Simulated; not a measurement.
# CH6OSn: one molecule under many settings, part 2 of 2

Gaussian basis; the settings change from run to run. The steps go on from the part before.

## 6. B97M-V/def2-mTZVPP

Set apart from the defaults: a grid of angular degree 47.

in.yaml reads:

```yaml
crystal:
  periodic: [false, false, false]
  atoms:
    - {symbol: O, position_ang: [-1.412247, 1.040861, -0.629318]}
    - {symbol: C, position_ang: [-0.013650, 0.868809, -0.520110]}
    - {symbol: Sn, position_ang: [0.524505, -0.843560, 0.707381]}
    - {symbol: H, position_ang: [-1.781730, 0.286727, -1.094589]}
    - {symbol: H, position_ang: [0.375185, 1.768411, -0.041718]}
    - {symbol: H, position_ang: [0.470420, 0.785500, -1.500159]}
    - {symbol: H, position_ang: [-0.405908, -2.170216, 0.149911]}
    - {symbol: H, position_ang: [2.185593, -1.227844, 0.565299]}
    - {symbol: H, position_ang: [0.146234, -0.554887, 2.346403]}
basis:
  gaussian: {orbitals: def2-mTZVPP, final_grid: {core_spheres: 20, valence_spheres: 16, degree: 47}}
hamiltonian: {xc: {name: B97M-V}}
```

On the command line:

```bash
$ dft run in.yaml --threads 2 --pin off --events-out ev --progress --plain --max-ram 4352MiB
```

Log:

```text
Functional definition: B97M-V
  name "B97M-V"
  cite "Mardirossian & Head-Gordon, J. Chem. Phys. 142, 074111 (2015) doi:10.1063/1.4907719"
  cite "Becke, J. Chem. Phys. 107, 8554 (1997) doi:10.1063/1.475007"
  cite "Vydrov & Van Voorhis, J. Chem. Phys. 133, 244103 (2010) doi:10.1063/1.3521275"
  # Of w^i u^j: cxij and so on, Table III.
  parameter cx00 = 1.000
  parameter cx01 = 1.308
  parameter cx02 = 1.901
  parameter cx10 = 0.416
  parameter cx11 = 3.070
  parameter css00 = 1.000
  parameter css02 = -1.855
  parameter css10 = -5.668
  parameter css32 = -20.497
  parameter css42 = -20.364
  parameter cos00 = 1.000
  parameter cos01 = 1.573
  parameter cos03 = -6.298
  parameter cos10 = 2.535
  parameter cos32 = -6.427
  parameter b = 6.0
  parameter c = 0.01
  gx(w, u) = cx00 + cx01*u + cx02*u^2 + (cx10 + cx11*u)*w
  gss(w, u) = css00 + css02*u^2 + css10*w + (css32*w^3 + css42*w^4)*u^2
  gos(w, u) = cos00 + cos01*u + cos03*u^3 + cos10*w + cos32*w^3*u^2
  exchange = spin_sum(e_x_unif_s*gx(b97_w, b97_u_x))
  correlation = spin_sum(e_c_pw_mod_same_spin*gss(b97_w, b97_u_same))
      + integral(e_c_pw_mod_opposite_spin*gos(b97_w_opposite, b97_u_opposite)) + vv10(b, c)
1060 factors; their error is unknown
mean field evaluation 1: about -9006.5697 eV, gradient 5.4e1 eV
mean field evaluation 2: about -8989.4866 eV, gradient 1.0e2 eV
mean field evaluation 4: about -9012.5830 eV, gradient 7.7e0 eV
mean field evaluation 8: about -9012.7027 eV, gradient 2.4e-1 eV
mean field evaluation 16: about -9012.6871 eV, gradient 9.7e-5 eV
mean field -9012.68708625 eV, -331.2101414008 hartree, gradient 2.7e-5 eV, S^2 0.000000; 0 other end points of the search recorded, 0 dependent functions left out
reference -9012.68716652 eV, -331.2101443507 hartree; 21, 21 occupied and 88, 88 virtual orbitals, 1060 factors
Total energy: -9012.68716652 eV, -331.2101443507 hartree
```

Run time: 3.4 s. Hardware: 2 threads of Intel Xeon at 2.60GHz, shared host.

## 7. PBE-QIDH/x2c-TZVPPall

Options: high accuracy.

Edit in.yaml of step 6 so:

```diff
@@ -13,3 +13,5 @@
 basis:
-  gaussian: {orbitals: def2-mTZVPP, final_grid: {core_spheres: 20, valence_spheres: 16, degree: 47}}
-hamiltonian: {xc: {name: B97M-V}}
+  gaussian: {orbitals: x2c-TZVPPall}
+hamiltonian: {xc: {name: PBE-QIDH}}
+accuracy: high
+output: {forces: true}
```

Same command.

Log:

```text
Functional definition: PBE-QIDH
  name "PBE-QIDH"
  cite "Brémond, Sancho-García, Pérez-Jiménez & Adamo, J. Chem. Phys. 141, 031101 (2014) doi:10.1063/1.4890314"
  cite "Perdew, Burke & Ernzerhof, Phys. Rev. Lett. 77, 3865 (1996) doi:10.1103/PhysRevLett.77.3865"
  parameter a = 3^(-1/3)
  parameter c = 1/3
  exchange = (1 - a)*pbe_x + a*exact_x
  correlation = (1 - c)*pbe_c + c*(mp2_os + mp2_ss)
3738 factors; integrals over basis functions are off by at most 9.5e-9 eV
mean field evaluation 1: about -171218.4010 eV, gradient 3.7e1 eV
mean field evaluation 2: about -171218.4917 eV, gradient 3.7e1 eV
mean field evaluation 4: about -171221.1708 eV, gradient 2.8e0 eV
mean field evaluation 8: about -171221.1928 eV, gradient 5.5e-2 eV
mean field evaluation 16: about -171221.1928 eV, gradient 1.9e-5 eV
mean field -171221.19276984 eV, -6292.2627763987 hartree, gradient 6.5e-8 eV, S^2 0.000000; 0 other end points of the search recorded, 0 dependent functions left out
20 core orbitals not correlated: weight in the atoms' cores, before any rotation towards them, 1.000 or more for the frozen orbitals, at most 0.000 for the correlated occupied ones
reference -171221.19277102 eV, -6292.2627764422 hartree; 15, 15 occupied and 171, 171 virtual orbitals, 3738 factors
second order -23.68067984 eV of doubles, -0.00000000 eV of singles
the calculation of the forces begins
Total energy: -171229.08633097 eV, -6292.5528594198 hartree
Relativity: scalar
Atom 0 at    -1.412247     1.040861    -0.629318 Å, force    -0.036992    -0.288619    -0.160492 eV/Å
Atom 1 at    -0.013650     0.868809    -0.520110 Å, force     0.140563    -0.040830     0.025219 eV/Å
Atom 2 at     0.524505    -0.843560     0.707381 Å, force    -0.034911    -0.001312    -0.017106 eV/Å
Atom 3 at    -1.781730     0.286727    -1.094589 Å, force     0.164375     0.281768     0.179873 eV/Å
Atom 4 at     0.375185     1.768411    -0.041718 Å, force    -0.080281    -0.163754    -0.095595 eV/Å
Atom 5 at     0.470420     0.785500    -1.500159 Å, force    -0.108971     0.024704     0.189298 eV/Å
Atom 6 at    -0.405908    -2.170216     0.149911 Å, force     0.113078     0.159024     0.064864 eV/Å
Atom 7 at     2.185593    -1.227844     0.565299 Å, force    -0.203393     0.056798     0.013256 eV/Å
Atom 8 at     0.146234    -0.554887     2.346403 Å, force     0.046532    -0.027778    -0.199318 eV/Å
Dipole moment:     0.119730    -0.119874    -0.184265 e Å
```

It took 51 s on 2 threads of Intel Xeon at 2.60GHz, shared host; peak memory 1.4 GiB.

Largest force 0.373 eV/Å, dipole 1.20 D.

## 8. PBE0-DH/def2-TZVPP

Edit in.yaml of step 7 so:

```diff
@@ -13,5 +13,4 @@
 basis:
-  gaussian: {orbitals: x2c-TZVPPall}
-hamiltonian: {xc: {name: PBE-QIDH}}
-accuracy: high
+  gaussian: {orbitals: def2-TZVPP}
+hamiltonian: {xc: {name: PBE0-DH}}
 output: {forces: true}
```

Same command.

Log:

```text
Functional definition: PBE0-DH
  name "PBE0-DH"
  cite "Brémond & Adamo, J. Chem. Phys. 135, 024106 (2011) doi:10.1063/1.3604569"
  cite "Perdew, Burke & Ernzerhof, Phys. Rev. Lett. 77, 3865 (1996) doi:10.1103/PhysRevLett.77.3865"
  parameter a = 1/2
  parameter c = 1/8
  exchange = (1 - a)*pbe_x + a*exact_x
  correlation = (1 - c)*pbe_c + c*(mp2_os + mp2_ss)
1315 factors; integrals over basis functions are off by at most 1.1e-3 eV
mean field evaluation 1: about -9001.7160 eV, gradient 4.2e1 eV
mean field evaluation 2: about -9001.8037 eV, gradient 4.2e1 eV
mean field evaluation 4: about -9005.1666 eV, gradient 3.6e0 eV
mean field evaluation 8: about -9005.1944 eV, gradient 3.9e-1 eV
mean field evaluation 16: about -9005.1946 eV, gradient 4.2e-5 eV
mean field -9005.19463702 eV, -330.9347989703 hartree, gradient 4.0e-6 eV, S^2 0.000000; 0 other end points of the search recorded, 0 dependent functions left out
6 core orbitals not correlated: weight in the atoms' cores, before any rotation towards them, 1.000 or more for the frozen orbitals, at most 0.000 for the correlated occupied ones
reference -9005.19466140 eV, -330.9347998663 hartree; 15, 15 occupied and 175, 175 virtual orbitals, 1315 factors
second order -25.02768702 eV of doubles, -0.00000000 eV of singles
the calculation of the forces begins
Total energy: -9008.32312228 eV, -331.0497686831 hartree
Atom 0 at    -1.412247     1.040861    -0.629318 Å, force     0.023538    -0.300543    -0.165026 eV/Å
Atom 1 at    -0.013650     0.868809    -0.520110 Å, force     0.040686    -0.016462     0.026621 eV/Å
Atom 2 at     0.524505    -0.843560     0.707381 Å, force    -0.032496     0.021722    -0.027117 eV/Å
Atom 3 at    -1.781730     0.286727    -1.094589 Å, force     0.138022     0.278510     0.172544 eV/Å
Atom 4 at     0.375185     1.768411    -0.041718 Å, force    -0.056845    -0.124622    -0.074522 eV/Å
Atom 5 at     0.470420     0.785500    -1.500159 Å, force    -0.086541     0.022141     0.144044 eV/Å
Atom 6 at    -0.405908    -2.170216     0.149911 Å, force     0.073040     0.099794     0.042491 eV/Å
Atom 7 at     2.185593    -1.227844     0.565299 Å, force    -0.130157     0.037630     0.007598 eV/Å
Atom 8 at     0.146234    -0.554887     2.346403 Å, force     0.030753    -0.018170    -0.126633 eV/Å
Dipole moment:     0.118807    -0.118254    -0.186062 e Å
```

Run time: 11 s. Hardware: 2 threads of Intel Xeon at 2.60GHz, shared host; peak memory 0.65 GiB.

Largest force 0.356 eV/Å, dipole 1.20 D.

## 9. CCSD/def2-mTZVP

This run has relativity set to scalar.

Edit in.yaml of step 8 so:

```diff
@@ -13,4 +13,4 @@
 basis:
-  gaussian: {orbitals: def2-TZVPP}
-hamiltonian: {xc: {name: PBE0-DH}}
-output: {forces: true}
+  gaussian: {orbitals: def2-mTZVP}
+hamiltonian: {xc: {name: HF}, pseudopotentials: {relativity: scalar}}
+correlation: {method: ccsd}
```

Same command.

Log:

```text
Functional definition: HF
  name "HF"
  cite "Fock, Z. Phys. 61, 126 (1930) doi:10.1007/BF01340294"
  parent pbe
  exchange = exact_x
  correlation = 0
1039 factors; integrals over basis functions are off by at most 9.9e-4 eV
mean field evaluation 1: about -8966.6963 eV, gradient 3.2e1 eV
mean field evaluation 2: about -8966.7992 eV, gradient 3.2e1 eV
mean field evaluation 4: about -8969.1562 eV, gradient 3.1e0 eV
mean field evaluation 8: about -8969.1903 eV, gradient 1.9e-1 eV
mean field evaluation 16: about -8969.0502 eV, gradient 6.4e-1 eV
mean field -8969.19042906 eV, -329.6116687322 hartree, gradient 7.0e-6 eV, S^2 0.000000; 0 other end points of the search recorded, 0 dependent functions left out
6 core orbitals not correlated: weight in the atoms' cores, before any rotation towards them, 1.000 or more for the frozen orbitals, at most 0.000 for the correlated occupied ones
reference -8969.19042906 eV, -329.6116687322 hartree; 15, 15 occupied and 76, 76 virtual orbitals, 1039 factors
second order -13.01044332 eV of doubles, -0.00000000 eV of singles
cycle   1  -13.40715230 eV  change   -4.0e-1 eV  update   9.6e-2
cycle   2  -13.88709352 eV  change   -4.8e-1 eV  update   3.2e-2
cycle   3  -13.98128853 eV  change   -9.4e-2 eV  update   1.5e-2
cycle   4  -13.97589978 eV  change    5.4e-3 eV  update   3.6e-3
cycle   5  -13.97501296 eV  change    8.9e-4 eV  update   1.6e-3
cycle   6  -13.97534066 eV  change   -3.3e-4 eV  update   4.6e-4
cycle   7  -13.97514381 eV  change    2.0e-4 eV  update   2.1e-4
cycle   8  -13.97509382 eV  change    5.0e-5 eV  update   7.6e-5
cycle   9  -13.97512031 eV  change   -2.6e-5 eV  update   2.9e-5
Total energy: -8983.16554937 eV, -330.1252449310 hartree
Relativity: scalar
```

It took 3.9 s on 2 threads of Intel Xeon at 2.60GHz, shared host; peak memory 0.46 GiB.

T1 0.012.

## 10. All runs side by side

```
                level  charge  multiplicity              geometry  functions  energy (eV)   time
       RPA/def2-mTZVP       0             1               relaxed         97    -8986.417  2.9 s
    B97M-V/def2-TZVPD       0             1                shaken        187    -9012.858    6 s
         B97/def2-SVP       0             1                shaken         84    -9004.070  4.5 s
         HF/def2-SVPD       0             3  shaken, point charge        123    -8957.696  6.5 s
   B97M-V/def2-mTZVPP       0             1               relaxed        109    -9012.687  3.4 s
PBE-QIDH/x2c-TZVPPall       0             1               relaxed        206  -171229.086   51 s
   PBE0-DH/def2-TZVPP       0             1               relaxed        196    -9008.323   11 s
      CCSD/def2-mTZVP       0             1               relaxed         97    -8983.166  3.9 s
```

## 11. Results

The summary covers parts 1 to 2.

```
                                         quantity                        value
                                             runs                            8
                                         quickest        RPA/def2-mTZVP, 2.9 s
                                          slowest  PBE-QIDH/x2c-TZVPPall, 51 s
spread of total energies, same state and geometry                  162245.9 eV
                  dipole, same state and geometry               1.20 to 1.20 D
```

PBE-QIDH/x2c-TZVPPall took 18 times as long as RPA/def2-mTZVP. The jobs differ in tasks and options as well as level. Total energies at one charge and spin differ by 162246 eV between levels, so only differences within one level mean anything. Some of these runs are scalar-relativistic and others not, which shifts the totals of all-electron atoms past neon by eV; core potentials, where a basis has them, take the core out of the total altogether. At the PBE0-D4/def2-TZVP geometry and in the same state, runs without warnings or point charges leave forces up to 0.37 eV/Å (PBE-QIDH/x2c-TZVPPall).
